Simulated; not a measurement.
# SiO2: a frozen normal mode, part 2 of 2

The task, for SiO2: freeze in mode 6 at growing amplitude.

DFT r2SCAN, scalar-relativistic, plane waves, PAW. The steps go on from the part before.

## (8) Point x = 0.300 Å

input.yaml

```yaml
crystal:
  lattice:
    - [-2.4732446257, 2.4732446257, 3.6563572071]
    - [2.4732446257, -2.4732446257, 3.6563572071]
    - [2.4732446257, 2.4732446257, -3.6563572071]
  atoms:
    - { symbol: Si, position: [0.0, 0.0, 0.0] }
    - { symbol: Si, position: [0.75, 0.25, 0.5] }
    - { symbol: O, position: [0.912517404, 0.625, 0.787517404] }
    - { symbol: O, position: [0.375, 0.162517404, 0.287517404] }
    - { symbol: O, position: [0.837482596, 0.125, 0.212482596] }
    - { symbol: O, position: [0.875, 0.087482596, 0.712482596] }
basis:
  ecutwfc: 500
kpoints:
  mp_grid: { grid: [6, 6, 6] }
hamiltonian:
  xc: r2scan
scf:
  occupations: { method: gaussian, width: 0.05 }
output:
  forces: true
  stress: true
  eigenvalues: true
```

Started as:

```bash
> dft run input.yaml --threads 2 --pin off --max-ram 5120MiB --backend cpu --events-out ev --progress --plain --runs-dir out
```

The program printed, cut to the lines that bear on the results:

```text
[...]
SCF converged after 7 iterations
Free energy (F): -3559.475204 eV
[...]
E sigma→0 (E₀):  -3559.475204 eV
Fermi energy:    3.846070 eV
[...]
--- Forces (eV/Å), atoms counted from 1 ---
  atom   1  Si     0.00000000    -0.00000000     0.00000000
  atom   2  Si     0.00000000     0.00000000     0.00000000
  atom   3  O     -0.00000000     0.69065155    -0.00000000
  atom   4  O      0.69065155    -0.00000000     0.00000000
  atom   5  O     -0.00000000    -0.69065155     0.00000000
  atom   6  O     -0.69065155    -0.00000000    -0.00000000
[...]
--- Stress (GPa, compression-positive) ---
       21.077618      -0.000000      -0.000000
       -0.000000      21.077618       0.000000
       -0.000000       0.000000      19.389275
  P = ⅓ Tr σ = 20.5148 GPa (205.148 kbar)
--- Band table (eV; the first three rows and the last of 30) ---
  k-point 0: bands = ["-20.2985", "-18.0644", "-17.9531", "-17.9531", "-9.7187", "-5.6667", "-5.5824", "-5.5824", "-2.3414", "-2.2250", "-1.5830", "-1.5543", "-1.5543", "0.4909", "0.7089", "0.7089", "6.9830", "10.8912", "11.3154", "11.3154", "12.7914"]
[...]
```

Wall time 6 s (2 threads of Arm Neoverse V2, shared host); peak memory 0.57 GiB.

## (9) x = -0.225 Å

input.yaml

```yaml
crystal:
  lattice:
    - [-2.4732446257, 2.4732446257, 3.6563572071]
    - [2.4732446257, -2.4732446257, 3.6563572071]
    - [2.4732446257, 2.4732446257, -3.6563572071]
  atoms:
    - { symbol: Si, position: [0.0, 0.0, 0.0] }
    - { symbol: Si, position: [0.75, 0.25, 0.5] }
    - { symbol: O, position: [1.0186532861, 0.625, 0.8936532861] }
    - { symbol: O, position: [0.375, 0.2686532861, 0.3936532861] }
    - { symbol: O, position: [0.7313467139, 0.125, 0.1063467139] }
    - { symbol: O, position: [0.875, -0.0186532861, 0.6063467139] }
basis:
  ecutwfc: 500
kpoints:
  mp_grid: { grid: [6, 6, 6] }
hamiltonian:
  xc: r2scan
scf:
  occupations: { method: gaussian, width: 0.05 }
output:
  forces: true
  stress: true
  eigenvalues: true
```

Started as:

```bash
> dft run input.yaml --threads 2 --pin off --max-ram 5120MiB --backend cpu --events-out ev --progress --plain --runs-dir out
```

The program printed, cut to the lines that bear on the results:

```text
Warning: RAYON_NUM_THREADS=2 ignored (pool sized by the plan → 2); use --threads N
[...]
Pseudopotentials: kind: paw
Pseudopotential: Si, paw, valence charge 4, recommended cutoff 500 eV (meta_gga), Si.paw
Pseudopotential: O, paw, valence charge 6, recommended cutoff 500 eV (meta_gga), O.paw
Functional definition: r2SCAN
[...]
Crystal: 6 atoms, lattice volume = 89.463 Å³
Basis set: ecut = 500 eV, 2261 PW (Γ), exchange–correlation on 160×160×160 points (64 copies of the dense FFT grid, shifted against one another)
Bands: 22, of which v1, the nominal top of the filled ones, is band 16 counted from 1 (15 counted from 0)
Symmetry: 8 space group operations
Space group: I-42d (ITA 122), of the structure as read, at distance tolerance 4.5e-5 Å
k-points: 30 of 216 (time reversal used)
[...]
SCF iter   1: F=—  HF=-3559.212756 eV  |F-HF|=—  |Δ(HF+E_count)|=         —  Δρ=7.55e-3  dr2=5.74e-2  dr2_τ=3.87e-1  ethr=1.77e-3  ⟨swp⟩=6.3  Hψ=3771  notcnv=0  defer=1
[...]
SCF iter   7: F=-3559.336553 eV  HF=-3559.336553 eV  |F-HF|=5.46e-12  |Δ(HF+E_count)|=   4.25e-8  Δρ=1.25e-6  dr2=5.74e-10  dr2_τ=1.39e-10  ethr=3.13e-10  ⟨swp⟩=9.2  Hψ=2896  notcnv=0
[...]
SCF converged after 7 iterations
Free energy (F): -3559.336553 eV
[...]
E sigma→0 (E₀):  -3559.336553 eV
Fermi energy:    3.166446 eV
[...]
--- Forces (eV/Å), atoms counted from 1 ---
  atom   1  Si     0.00000000    -0.00000000    -0.00000000
  atom   2  Si     0.00000000     0.00000000    -0.00000000
  atom   3  O     -0.00000000    -1.94835490     0.00000000
  atom   4  O     -1.94835490    -0.00000000     0.00000000
  atom   5  O     -0.00000000     1.94835490     0.00000000
  atom   6  O      1.94835490    -0.00000000     0.00000000
[...]
--- Stress (GPa, compression-positive) ---
      -19.546774      -0.000000       0.000000
       -0.000000     -19.546774       0.000000
        0.000000       0.000000     -14.903980
  P = ⅓ Tr σ = -17.9992 GPa (-179.992 kbar)
--- Band table (eV; the first three rows and the last of 30) ---
[... band rows left out ...]
[...]
```

It took 5.7 s on 2 threads of Arm Neoverse V2, shared host; peak memory 0.57 GiB.

## (10) x = 0.150 Å

input.yaml

```yaml
crystal:
  lattice:
    - [-2.4732446257, 2.4732446257, 3.6563572071]
    - [2.4732446257, -2.4732446257, 3.6563572071]
    - [2.4732446257, 2.4732446257, -3.6563572071]
  atoms:
    - { symbol: Si, position: [0.0, 0.0, 0.0] }
    - { symbol: Si, position: [0.75, 0.25, 0.5] }
    - { symbol: O, position: [0.9428419418, 0.625, 0.8178419418] }
    - { symbol: O, position: [0.375, 0.1928419418, 0.3178419418] }
    - { symbol: O, position: [0.8071580582, 0.125, 0.1821580582] }
    - { symbol: O, position: [0.875, 0.0571580582, 0.6821580582] }
basis:
  ecutwfc: 500
kpoints:
  mp_grid: { grid: [6, 6, 6] }
hamiltonian:
  xc: r2scan
scf:
  occupations: { method: gaussian, width: 0.05 }
output:
  forces: true
  stress: true
  eigenvalues: true
```

Started as:

```bash
> dft run input.yaml --threads 2 --pin off --max-ram 5120MiB --backend cpu --events-out ev --progress --plain --runs-dir out
```

The program printed, cut to the lines that bear on the results:

```text
[...]
SCF converged after 7 iterations
Free energy (F): -3559.920938 eV
[...]
E sigma→0 (E₀):  -3559.920938 eV
Fermi energy:    3.781473 eV
[...]
--- Forces (eV/Å), atoms counted from 1 ---
  atom   1  Si     0.00000000    -0.00000000    -0.00000000
  atom   2  Si     0.00000000     0.00000000    -0.00000000
  atom   3  O     -0.00000000     0.68423545    -0.00000000
  atom   4  O      0.68423545    -0.00000000     0.00000000
  atom   5  O     -0.00000000    -0.68423545     0.00000000
  atom   6  O     -0.68423545     0.00000000    -0.00000000
[...]
--- Stress (GPa, compression-positive) ---
       12.066884       0.000000      -0.000000
        0.000000      12.066884       0.000000
       -0.000000       0.000000      10.782712
  P = ⅓ Tr σ = 11.6388 GPa (116.388 kbar)
--- Band table (eV; the first three rows and the last of 30) ---
  k-point 0: bands = ["-20.1209", "-17.9372", "-17.9009", "-17.9009", "-9.4018", "-5.4510", "-5.4510", "-5.3799", "-2.2412", "-2.1194", "-1.4459", "-1.4459", "-1.4411", "0.1097", "0.5350", "0.5350", "7.0277", "10.5588", "11.6930", "11.6930", "12.4225"]
[...]
```

It took 5.9 s on 2 threads of Arm Neoverse V2, shared host; peak memory 0.57 GiB.

## (11) Point x = -0.075 Å

input.yaml

```yaml
crystal:
  lattice:
    - [-2.4732446257, 2.4732446257, 3.6563572071]
    - [2.4732446257, -2.4732446257, 3.6563572071]
    - [2.4732446257, 2.4732446257, -3.6563572071]
  atoms:
    - { symbol: Si, position: [0.0, 0.0, 0.0] }
    - { symbol: Si, position: [0.75, 0.25, 0.5] }
    - { symbol: O, position: [0.9883287484, 0.625, 0.8633287484] }
    - { symbol: O, position: [0.375, 0.2383287484, 0.3633287484] }
    - { symbol: O, position: [0.7616712516, 0.125, 0.1366712516] }
    - { symbol: O, position: [0.875, 0.0116712516, 0.6366712516] }
basis:
  ecutwfc: 500
kpoints:
  mp_grid: { grid: [6, 6, 6] }
hamiltonian:
  xc: r2scan
scf:
  occupations: { method: gaussian, width: 0.05 }
output:
  forces: true
  stress: true
  eigenvalues: true
```

Started as:

```bash
> dft run input.yaml --threads 2 --pin off --max-ram 5120MiB --backend cpu --events-out ev --progress --plain --runs-dir out
```

The program printed, cut to the lines that bear on the results:

```text
Warning: RAYON_NUM_THREADS=2 ignored (pool sized by the plan → 2); use --threads N
[...]
Pseudopotentials: kind: paw
Pseudopotential: Si, paw, valence charge 4, recommended cutoff 500 eV (meta_gga), Si.paw
Pseudopotential: O, paw, valence charge 6, recommended cutoff 500 eV (meta_gga), O.paw
Functional definition: r2SCAN
[...]
Crystal: 6 atoms, lattice volume = 89.463 Å³
Basis set: ecut = 500 eV, 2261 PW (Γ), exchange–correlation on 160×160×160 points (64 copies of the dense FFT grid, shifted against one another)
Bands: 22, of which v1, the nominal top of the filled ones, is band 16 counted from 1 (15 counted from 0)
Symmetry: 8 space group operations
Space group: I-42d (ITA 122), of the structure as read, at distance tolerance 4.5e-5 Å
k-points: 30 of 216 (time reversal used)
[...]
SCF iter   1: F=—  HF=-3559.924153 eV  |F-HF|=—  |Δ(HF+E_count)|=         —  Δρ=7.27e-3  dr2=4.90e-2  dr2_τ=4.84e-1  ethr=1.77e-3  ⟨swp⟩=6.7  Hψ=3889  notcnv=0
[...]
SCF iter   6: F=-3560.077263 eV  HF=-3560.077263 eV  |F-HF|=8.68e-9  |Δ(HF+E_count)|=   4.95e-7  Δρ=9.26e-6  dr2=5.58e-8  dr2_τ=2.26e-9  ethr=3.13e-10  ⟨swp⟩=10.3  Hψ=3426  notcnv=0
[...]
SCF converged after 6 iterations
Free energy (F): -3560.077263 eV
[...]
E sigma→0 (E₀):  -3560.077263 eV
Fermi energy:    3.501746 eV
[...]
--- Forces (eV/Å), atoms counted from 1 ---
  atom   1  Si     0.00000000    -0.00000000     0.00000000
  atom   2  Si     0.00000000     0.00000000     0.00000000
  atom   3  O     -0.00000000    -0.56166482    -0.00000000
  atom   4  O     -0.56166482    -0.00000000     0.00000000
  atom   5  O     -0.00000000     0.56166482     0.00000000
  atom   6  O      0.56166482     0.00000000    -0.00000000
[...]
--- Stress (GPa, compression-positive) ---
       -6.563597       0.000000      -0.000000
       -0.000000      -6.563597       0.000000
        0.000000       0.000000      -5.400747
  P = ⅓ Tr σ = -6.1760 GPa (-61.760 kbar)
--- Band table (eV; the first three rows and the last of 30) ---
[... band rows left out ...]
[...]
```

It took 5.5 s on 2 threads of Arm Neoverse V2, shared host; peak memory 0.56 GiB.

## (12) x = 0.263 Å

input.yaml

```yaml
crystal:
  lattice:
    - [-2.4732446257, 2.4732446257, 3.6563572071]
    - [2.4732446257, -2.4732446257, 3.6563572071]
    - [2.4732446257, 2.4732446257, -3.6563572071]
  atoms:
    - { symbol: Si, position: [0.0, 0.0, 0.0] }
    - { symbol: Si, position: [0.75, 0.25, 0.5] }
    - { symbol: O, position: [0.9200985384, 0.625, 0.7950985384] }
    - { symbol: O, position: [0.375, 0.1700985384, 0.2950985384] }
    - { symbol: O, position: [0.8299014616, 0.125, 0.2049014616] }
    - { symbol: O, position: [0.875, 0.0799014616, 0.7049014616] }
basis:
  ecutwfc: 500
kpoints:
  mp_grid: { grid: [6, 6, 6] }
hamiltonian:
  xc: r2scan
scf:
  occupations: { method: gaussian, width: 0.05 }
output:
  forces: true
  stress: true
  eigenvalues: true
```

Started as:

```bash
> dft run input.yaml --threads 2 --pin off --max-ram 5120MiB --backend cpu --events-out ev --progress --plain --runs-dir out
```

The program printed, cut to the lines that bear on the results:

```text
[...]
SCF converged after 7 iterations
Free energy (F): -3559.583739 eV
[...]
E sigma→0 (E₀):  -3559.583739 eV
Fermi energy:    3.835302 eV
[...]
--- Forces (eV/Å), atoms counted from 1 ---
  atom   1  Si     0.00000000    -0.00000000     0.00000000
  atom   2  Si     0.00000000     0.00000000     0.00000000
  atom   3  O     -0.00000000     0.75027735    -0.00000000
  atom   4  O      0.75027735    -0.00000000     0.00000000
  atom   5  O     -0.00000000    -0.75027735     0.00000000
  atom   6  O     -0.75027735     0.00000000     0.00000000
[...]
--- Stress (GPa, compression-positive) ---
       19.217619       0.000000       0.000000
        0.000000      19.217619       0.000000
        0.000000       0.000000      17.579698
  P = ⅓ Tr σ = 18.6716 GPa (186.716 kbar)
--- Band table (eV; the first three rows and the last of 30) ---
  k-point 0: bands = ["-20.2645", "-18.0404", "-17.9448", "-17.9448", "-9.6565", "-5.6098", "-5.5578", "-5.5578", "-2.2971", "-2.2299", "-1.5559", "-1.5340", "-1.5340", "0.4096", "0.6700", "0.6700", "7.0003", "10.8250", "11.3978", "11.3978", "12.7092"]
[...]
```

Run time: 5.8 s. Hardware: 2 threads of Arm Neoverse V2, shared host; peak memory 0.57 GiB.

## (13) Results of the scan

The scan, with free energies counted from the undisturbed cell:

| x (Å) | ΔE (meV/cell) | force along the mode (eV/Å) | pressure (GPa) | gap on the mesh (eV) |
| --- | --- | --- | --- | --- |
| -0.300 | 1518.4 | 10.777 | -23.3 | 5.55 |
| -0.225 | 822.0 | 7.794 | -18.0 | 6.01 |
| -0.150 | 347.2 | 4.897 | -12.2 | 6.30 |
| -0.075 | 81.3 | 2.247 | -6.2 | 6.47 |
| 0.000 | 0.0 | 0.002 | 0.0 | 6.56 |
| 0.075 | 67.2 | -1.694 | 6.0 | 6.56 |
| 0.150 | 237.7 | -2.737 | 11.6 | 6.49 |
| 0.225 | 460.3 | -3.083 | 16.6 | 6.39 |
| 0.263 | 574.9 | -3.001 | 18.7 | 6.33 |
| 0.300 | 683.4 | -2.763 | 20.5 | 6.27 |

## (14) What came out

This closing draws on all 2 parts.

```
                                          quantity     value
                   harmonic wavenumber of the mode  336 cm⁻¹
the same from the force at an amplitude of 0.075 Å  334 cm⁻¹
```

In words: The undisturbed cell stays the lowest of the sampled points. The gap on the mesh stays between 5.55 and 6.56 eV.
